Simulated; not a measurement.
# AsH3 (singlet): correlated methods under varied settings at scale of all distances = 1.307

What do other methods and options give for AsH3 (singlet) at this geometry, and how long do they take?

Program: an electronic-structure code, Gaussian basis. Level of theory: the settings change from run to run. These are calculated values, not measurements.

14 further runs of the same task are left out: 14 that didn't finish.

## Step 1: What is computed

The geometry derives from a PBE0/def2-TZVP stationary point (not a proven minimum). All distances are scaled together. No spin-orbit coupling is included. The filled d shell of As may be among the frozen orbitals whatever the setting's name suggests; the logs give the count.

4 atoms, charge 0, spin multiplicity 1.

Atoms are counted from 1 here; the program's logs count them from 0.

No contacts short enough for the rule that draws bonds.

## Step 2: MP2 on UHF/def2-SVP

The input, in.yaml:

```yaml
crystal:
  periodic: [false, false, false]
  atoms:
    - {symbol: As, position_ang: [0.000236, 0.000023, -0.042968]}
    - {symbol: H, position_ang: [1.645901, 0.018291, 1.073704]}
    - {symbol: H, position_ang: [-0.848053, 1.420476, 1.060763]}
    - {symbol: H, position_ang: [-0.815379, -1.440472, 1.059415]}
basis:
  gaussian: {orbitals: def2-SVP}
magnetization: {spin_polarized: true, initial_magnetization: 0}
correlation: {method: mp2, electrons: outside_noble_gas}
output: {forces: true}
```

Run with:

```
> dft run in.yaml --threads 1 --pin off --events-out ev --progress --plain --max-ram 2393MiB
```

Output:

```text
Functional definition: HF
  name "HF"
  cite "Fock, Z. Phys. 61, 126 (1930) doi:10.1007/BF01340294"
  parent pbe
  exchange = exact_x
  correlation = 0
469 factors; integrals over basis functions are off by at most 1.3e-3 eV
mean field evaluation 1: about -60831.2185 eV, gradient 4.8e0 eV
mean field evaluation 2: about -60831.2265 eV, gradient 4.7e0 eV
mean field evaluation 4: about -60831.4844 eV, gradient 9.1e-1 eV
mean field evaluation 8: about -60831.4907 eV, gradient 6.8e-4 eV
mean field evaluation 16: about -60831.5090 eV, gradient 3.3e-2 eV
mean field evaluation 32: about -60831.4987 eV, gradient 8.8e-1 eV
mean field -60831.50898435 eV, -2235.5167220971 hartree, gradient 4.9e-6 eV, S^2 0.259638; 5 other end points of the search recorded, 0 dependent functions left out
14 core orbitals not correlated: weight in the atoms' cores, before any rotation towards them, 1.000 or more for the frozen orbitals, at most 0.000 for the correlated occupied ones
reference -60831.50898435 eV, -2235.5167220971 hartree; 4, 4 occupied and 29, 29 virtual orbitals, 469 factors
second order -3.43202692 eV of doubles, -0.00000000 eV of singles
the calculation of the forces begins
Total energy: -60834.94101126 eV, -2235.6428467599 hartree
Atom 0 at     0.000236     0.000023    -0.042968 Å, force    -0.053449    -0.005199     9.737929 eV/Å
Atom 1 at     1.645901     0.018291     1.073704 Å, force    -4.798830    -0.053263    -3.272446 eV/Å
Atom 2 at    -0.848053     1.420476     1.060763 Å, force     2.473779    -4.142166    -3.234707 eV/Å
Atom 3 at    -0.815379    -1.440472     1.059415 Å, force     2.378500     4.200628    -3.230776 eV/Å
Dipole moment:     0.001434     0.000139    -0.261300 e Å
```

Wall time 1.4 s (1 thread of Arm Neoverse V1, shared host).

From the report: ⟨S²⟩ of the determinant 0.260 (pure singlet: 0.00).

## Step 3: BCCD(T) on UHF/6-31G

Edit in.yaml of step 2 so:

```diff
@@ -8,5 +8,5 @@
 basis:
-  gaussian: {orbitals: def2-SVP}
+  gaussian: {orbitals: 6-31G}
 magnetization: {spin_polarized: true, initial_magnetization: 0}
-correlation: {method: mp2, electrons: outside_noble_gas}
-output: {forces: true}
+hamiltonian: {pseudopotentials: {relativity: none}}
+correlation: {method: bccd_t, electrons: all}
```

Launched as before.

Output, cut to the lines that bear on the results:

```text
Functional definition: HF
  name "HF"
  cite "Fock, Z. Phys. 61, 126 (1930) doi:10.1007/BF01340294"
  parent pbe
[...]
355 factors; integrals over basis functions are off by at most 3.6e-4 eV
[...]
mean field -60829.39632251 eV, -2235.4390832065 hartree, gradient 2.4e-6 eV, S^2 0.548208; 5 other end points of the search recorded, 0 dependent functions left out
reference -60829.39632251 eV, -2235.4390832065 hartree; 18, 18 occupied and 17, 17 virtual orbitals, 355 factors
second order -7.24735521 eV of doubles, -0.00000000 eV of singles
cycle   1  -7.17086159 eV  change    7.6e-2 eV  update   1.0e-1
[...]
cycle  14  -8.26771297 eV  change    1.9e-5 eV  update   3.5e-6
perturbative correction -0.14015473 eV, -0.0051505913 hartree
Total energy: -60837.80419021 eV, -2235.7480666455 hartree
```

Wall time 2.7 s (1 thread of Arm Neoverse V1, shared host).

From the report: ⟨S²⟩ of the determinant 0.548 (pure singlet: 0.00); correlation -8.4079 eV; largest double amplitude 0.12. The determinant is far from a pure spin state, so its energy mixes those of several spin states (harmless only where they are near-degenerate, as at dissociation).

## Step 4: HF/6-31G*

Edit in.yaml of step 3 so:

```diff
@@ -8,5 +8,5 @@
 basis:
-  gaussian: {orbitals: 6-31G}
+  gaussian: {orbitals: "6-31G*"}
 magnetization: {spin_polarized: true, initial_magnetization: 0}
-hamiltonian: {pseudopotentials: {relativity: none}}
-correlation: {method: bccd_t, electrons: all}
+hamiltonian: {xc: hf}
+output: {orbitals: {seedname: orbitals}}
```

The command is unchanged.

Output:

```text
Functional definition: HF
  name "HF"
  cite "Fock, Z. Phys. 61, 126 (1930) doi:10.1007/BF01340294"
  parent pbe
  exchange = exact_x
  correlation = 0
427 factors; integrals over basis functions are off by at most 4.6e-4 eV
mean field evaluation 1: about -60830.7050 eV, gradient 4.3e0 eV
mean field evaluation 2: about -60830.7040 eV, gradient 4.3e0 eV
mean field evaluation 4: about -60830.9288 eV, gradient 7.6e-1 eV
mean field evaluation 8: about -60830.9316 eV, gradient 6.6e-6 eV
mean field evaluation 16: about -60830.9646 eV, gradient 1.3e-3 eV
mean field evaluation 32: about -60830.9493 eV, gradient 3.1e-1 eV
mean field evaluation 64: about -60830.9303 eV, gradient 5.1e-2 eV
mean field evaluation 96: about -60830.9422 eV, gradient 1.2e0 eV
mean field -60830.96456997 eV, -2235.4967152378 hartree, gradient 2.3e-5 eV, S^2 0.339243; 3 other end points of the search recorded, 0 dependent functions left out
reference -60830.96456997 eV, -2235.4967152378 hartree; 18, 18 occupied and 23, 23 virtual orbitals, 427 factors
Total energy: -60830.96456997 eV, -2235.4967152378 hartree
```

Run time: 0.93 s. Hardware: 1 thread of Arm Neoverse V1, shared host.

From the report: ⟨S²⟩ of the determinant 0.339 (pure singlet: 0.00).

## Step 5: CCSD on RHF/6-31G

Edit in.yaml of step 4 so:

```diff
@@ -8,5 +8,4 @@
 basis:
-  gaussian: {orbitals: "6-31G*"}
-magnetization: {spin_polarized: true, initial_magnetization: 0}
-hamiltonian: {xc: hf}
-output: {orbitals: {seedname: orbitals}}
+  gaussian: {orbitals: 6-31G}
+magnetization: {spin_polarized: false}
+correlation: {method: ccsd, electrons: all}
```

The command is unchanged.

Output, cut to the lines that bear on the results:

```text
Functional definition: HF
  name "HF"
  cite "Fock, Z. Phys. 61, 126 (1930) doi:10.1007/BF01340294"
  parent pbe
[...]
355 factors; integrals over basis functions are off by at most 3.6e-4 eV
[...]
mean field -60829.30144470 eV, -2235.4355965113 hartree, gradient 2.2e-6 eV, S^2 0.000000; 0 other end points of the search recorded, 0 dependent functions left out; unrestricted orbitals would lower it
reference -60829.30144470 eV, -2235.4355965113 hartree; 18, 18 occupied and 17, 17 virtual orbitals, 355 factors
second order -7.80555116 eV of doubles, -0.00000000 eV of singles
cycle   1  -7.77096714 eV  change    3.5e-2 eV  update   9.6e-2
[...]
cycle   9  -8.37103255 eV  change    2.3e-5 eV  update   2.0e-5
Total energy: -60837.67247725 eV, -2235.7432262833 hartree
```

Run time: 0.57 s. Hardware: 1 thread of Arm Neoverse V1, shared host.

From the report: correlation -8.3710 eV; T1 0.009; largest double amplitude 0.12.

## Step 6: CCSDT on RHF/cc-pVDZ

Edit in.yaml of step 5 so:

```diff
@@ -8,4 +8,5 @@
 basis:
-  gaussian: {orbitals: 6-31G}
+  gaussian: {orbitals: cc-pVDZ}
 magnetization: {spin_polarized: false}
-correlation: {method: ccsd, electrons: all}
+correlation: {method: ccsdt, electrons: valence}
+scf: {lower_state_search: off}
```

Same command.

Output, cut to the lines that bear on the results:

```text
Functional definition: HF
  name "HF"
  cite "Fock, Z. Phys. 61, 126 (1930) doi:10.1007/BF01340294"
  parent pbe
[...]
809 factors; integrals over basis functions are off by at most 1.3e-7 eV
[...]
mean field -60838.27269715 eV, -2235.7652839579 hartree, gradient 2.2e-6 eV, S^2 0.000000; 0 other end points of the search recorded, 0 dependent functions left out
9 core orbitals not correlated: weight in the atoms' cores, before any rotation towards them, 1.000 or more for the frozen orbitals, at most 0.000 for the correlated occupied ones
reference -60838.27269715 eV, -2235.7652839579 hartree; 9, 9 occupied and 24, 24 virtual orbitals, 809 factors
second order -4.12377553 eV of doubles, -0.00000000 eV of singles
cycle   1  -4.72901467 eV  change   -6.1e-1 eV  update   9.7e-2
[...]
cycle  14  -5.41017367 eV  change    1.2e-6 eV  update   7.5e-7
Total energy: -60843.68287082 eV, -2235.9641041732 hartree
Checks for a lower state left out: stability, starts, cluster_reference, orbital_swaps, neighbouring_geometries, increment
```

It took 4.5 s on 1 thread of Arm Neoverse V1, shared host.

From the report: correlation -5.4102 eV; T1 0.015; largest double amplitude 0.11.

## Step 7: CCSD/def2-SVP

Edit in.yaml of step 6 so:

```diff
@@ -8,5 +8,5 @@
 basis:
-  gaussian: {orbitals: cc-pVDZ}
-magnetization: {spin_polarized: false}
-correlation: {method: ccsdt, electrons: valence}
-scf: {lower_state_search: off}
+  gaussian: {orbitals: def2-SVP}
+magnetization: {spin_polarized: true, initial_magnetization: 0}
+hamiltonian: {xc: {name: B3LYP}, pseudopotentials: {relativity: scalar}}
+correlation: {method: ccsd, electrons: all}
```

Same command.

Output, cut to the lines that bear on the results:

```text
Functional definition: B3LYP
  name "B3LYP"
  cite "Stephens, Devlin, Chabalowski & Frisch, J. Phys. Chem. 98, 11623 (1994) doi:10.1021/j100096a001"
  cite "Becke, Phys. Rev. A 38, 3098 (1988) doi:10.1103/PhysRevA.38.3098"
  cite "Lee, Yang & Parr, Phys. Rev. B 37, 785 (1988) doi:10.1103/PhysRevB.37.785"
  cite "Vosko, Wilk & Nusair, Can. J. Phys. 58, 1200 (1980) doi:10.1139/p80-159"
[...]
466 factors; integrals over basis functions are off by at most 1.3e-3 eV
[...]
mean field -61409.19899206 eV, -2256.7464383081 hartree, gradient 1.5e-6 eV, S^2 0.000000; 0 other end points of the search recorded, 0 dependent functions left out
reference -61359.56436306 eV, -2254.9223993358 hartree; 18, 18 occupied and 29, 29 virtual orbitals, 466 factors
second order -8.45401154 eV of doubles, -0.39505445 eV of singles
cycle   1  -8.55473012 eV  change    2.8e-1 eV  update   9.2e-2
[...]
cycle   9  -9.08814796 eV  change    1.6e-5 eV  update   1.3e-5
Total energy: -61368.65251102 eV, -2255.2563826132 hartree
Relativity: scalar
```

It took 3.3 s on 1 thread of Arm Neoverse V1, shared host.

From the report: ⟨S²⟩ of the determinant 0.000 (pure singlet: 0.00); correlation -9.0881 eV; T1 0.008; largest double amplitude 0.11. The orbitals are Kohn-Sham ones, so correlation energy and T1 don't compare with those on Hartree-Fock orbitals.

## Step 8: CCSDT(Q)/B on RHF/6-31G

The input, in.yaml:

```yaml
crystal:
  periodic: [false, false, false]
  atoms:
    - {symbol: As, position_ang: [0.000236, 0.000023, -0.042968]}
    - {symbol: H, position_ang: [1.645901, 0.018291, 1.073704]}
    - {symbol: H, position_ang: [-0.848053, 1.420476, 1.060763]}
    - {symbol: H, position_ang: [-0.815379, -1.440472, 1.059415]}
basis:
  gaussian: {orbitals: 6-31G}
magnetization: {spin_polarized: false}
correlation: {method: ccsdt_q_b, electrons: valence, diis_vectors: 1}
scf: {lower_state_search: light}
```

Same command.

Output, cut to the lines that bear on the results:

```text
Functional definition: HF
  name "HF"
  cite "Fock, Z. Phys. 61, 126 (1930) doi:10.1007/BF01340294"
  parent pbe
[...]
580 factors; integrals over basis functions are off by at most 6.7e-8 eV
[...]
mean field -60829.30132476 eV, -2235.4355921037 hartree, gradient 8.9e-6 eV, S^2 0.000000; 0 other end points of the search recorded, 0 dependent functions left out; unrestricted orbitals would lower it
[...]
9 core orbitals not correlated: weight in the atoms' cores, before any rotation towards them, 1.000 or more for the frozen orbitals, at most 0.000 for the correlated occupied ones
reference -60829.30132476 eV, -2235.4355921037 hartree; 9, 9 occupied and 17, 17 virtual orbitals, 580 factors
second order -6.31465782 eV of doubles, -0.00000000 eV of singles
cycle   1  -6.54977595 eV  change   -2.4e-1 eV  update   9.9e-2
[...]
cycle  22  -7.20897808 eV  change   -7.2e-7 eV  update   6.9e-7
perturbative correction -0.00305405 eV, -0.0001122343 hartree
Total energy: -60836.51335689 eV, -2235.7006293960 hartree
```

It took 5.5 s on 1 thread of Arm Neoverse V1, shared host.

From the report: correlation -7.2120 eV; T1 0.013; largest double amplitude 0.13.

## Step 9: HF/aug-cc-pVDZ

Edit in.yaml of step 8 so:

```diff
@@ -8,5 +8,6 @@
 basis:
-  gaussian: {orbitals: 6-31G}
-magnetization: {spin_polarized: false}
-correlation: {method: ccsdt_q_b, electrons: valence, diis_vectors: 1}
+  gaussian: {orbitals: aug-cc-pVDZ}
+magnetization: {spin_polarized: true, initial_magnetization: 0}
+hamiltonian: {xc: hf}
 scf: {lower_state_search: light}
+output: {forces: true, orbitals: {seedname: orbitals}}
```

Same command.

Output, cut to the lines that bear on the results:

```text
Functional definition: HF
  name "HF"
  cite "Fock, Z. Phys. 61, 126 (1930) doi:10.1007/BF01340294"
  parent pbe
[...]
676 factors; integrals over basis functions are off by at most 1.0e-3 eV
[...]
mean field -60838.36850481 eV, -2235.7688048246 hartree, gradient 2.4e-5 eV, S^2 0.237683; 2 other end points of the search recorded, 0 dependent functions left out
[...]
reference -60838.36850481 eV, -2235.7688048246 hartree; 18, 18 occupied and 45, 45 virtual orbitals, 676 factors
Total energy: -60838.36850481 eV, -2235.7688048246 hartree
Atom 0 at     0.000236     0.000023    -0.042968 Å, force    -0.029644    -0.002885     5.403415 eV/Å
Atom 1 at     1.645901     0.018291     1.073704 Å, force    -2.744402    -0.030487    -1.816281 eV/Å
Atom 2 at    -0.848053     1.420476     1.060763 Å, force     1.414265    -2.368620    -1.794691 eV/Å
Atom 3 at    -0.815379    -1.440472     1.059415 Å, force     1.359782     2.401991    -1.792443 eV/Å
Dipole moment:     0.000812     0.000079    -0.148022 e Å
```

It took 2.9 s on 1 thread of Arm Neoverse V1, shared host.

From the report: ⟨S²⟩ of the determinant 0.238 (pure singlet: 0.00).

## Step 10: CCSD on RHF/def2-TZVP

The input, in.yaml:

```yaml
crystal:
  periodic: [false, false, false]
  atoms:
    - {symbol: As, position_ang: [0.000236, 0.000023, -0.042968]}
    - {symbol: H, position_ang: [1.645901, 0.018291, 1.073704]}
    - {symbol: H, position_ang: [-0.848053, 1.420476, 1.060763]}
    - {symbol: H, position_ang: [-0.815379, -1.440472, 1.059415]}
basis:
  gaussian: {orbitals: def2-TZVP}
magnetization: {spin_polarized: false}
correlation: {method: ccsd, electrons: valence, diis_vectors: 4}
```

The command is unchanged.

Output, cut to the lines that bear on the results:

```text
Functional definition: HF
  name "HF"
  cite "Fock, Z. Phys. 61, 126 (1930) doi:10.1007/BF01340294"
  parent pbe
[...]
474 factors; integrals over basis functions are off by at most 8.6e-4 eV
[...]
mean field -60839.14970656 eV, -2235.7975134593 hartree, gradient 1.5e-6 eV, S^2 0.000000; 0 other end points of the search recorded, 0 dependent functions left out; unrestricted orbitals would lower it
9 core orbitals not correlated: weight in the atoms' cores, before any rotation towards them, 1.000 or more for the frozen orbitals, at most 0.000 for the correlated occupied ones
reference -60839.14970656 eV, -2235.7975134593 hartree; 9, 9 occupied and 48, 48 virtual orbitals, 474 factors
second order -7.66646030 eV of doubles, -0.00000000 eV of singles
cycle   1  -7.96497919 eV  change   -3.0e-1 eV  update   1.0e-1
[...]
cycle  10  -8.50937544 eV  change    1.1e-5 eV  update   8.1e-6
Total energy: -60847.65908200 eV, -2236.1102272388 hartree
```

It took 0.96 s on 1 thread of Arm Neoverse V1, shared host.

From the report: correlation -8.5094 eV; T1 0.019; largest double amplitude 0.10.

## Step 11: All runs side by side

```
                                            level         correlated  functions  energy (eV)    time
                              MP2 on UHF/def2-SVP  outside noble gas         47  -60834.9410   1.4 s
                             BCCD(T) on UHF/6-31G                all         35  -60837.8042   2.7 s
                                        HF/6-31G*                            41  -60830.9646  0.93 s
                                CCSD on RHF/6-31G                all         35  -60837.6725  0.57 s
                             CCSDT on RHF/cc-pVDZ            valence         42  -60843.6829   4.5 s
CCSD/def2-SVP (on B3LYP orbitals, relativity set)                all         47  -61368.6525   3.3 s
                          CCSDT(Q)/B on RHF/6-31G            valence         35  -60836.5134   5.5 s
                                   HF/aug-cc-pVDZ                            63  -60838.3685   2.9 s
                            CCSD on RHF/def2-TZVP            valence         66  -60847.6591  0.96 s
```

## Step 12: Summary of results

```
quantity                           value
    runs                               9
quickest       CCSD on RHF/6-31G, 0.57 s
 slowest  CCSDT(Q)/B on RHF/6-31G, 5.5 s
```

Total energies in different bases, with other cores or another treatment of relativity can't be set against each other. CCSDT(Q)/B on RHF/6-31G took 10 times as long as CCSD on RHF/6-31G; the jobs differ in more than the method.
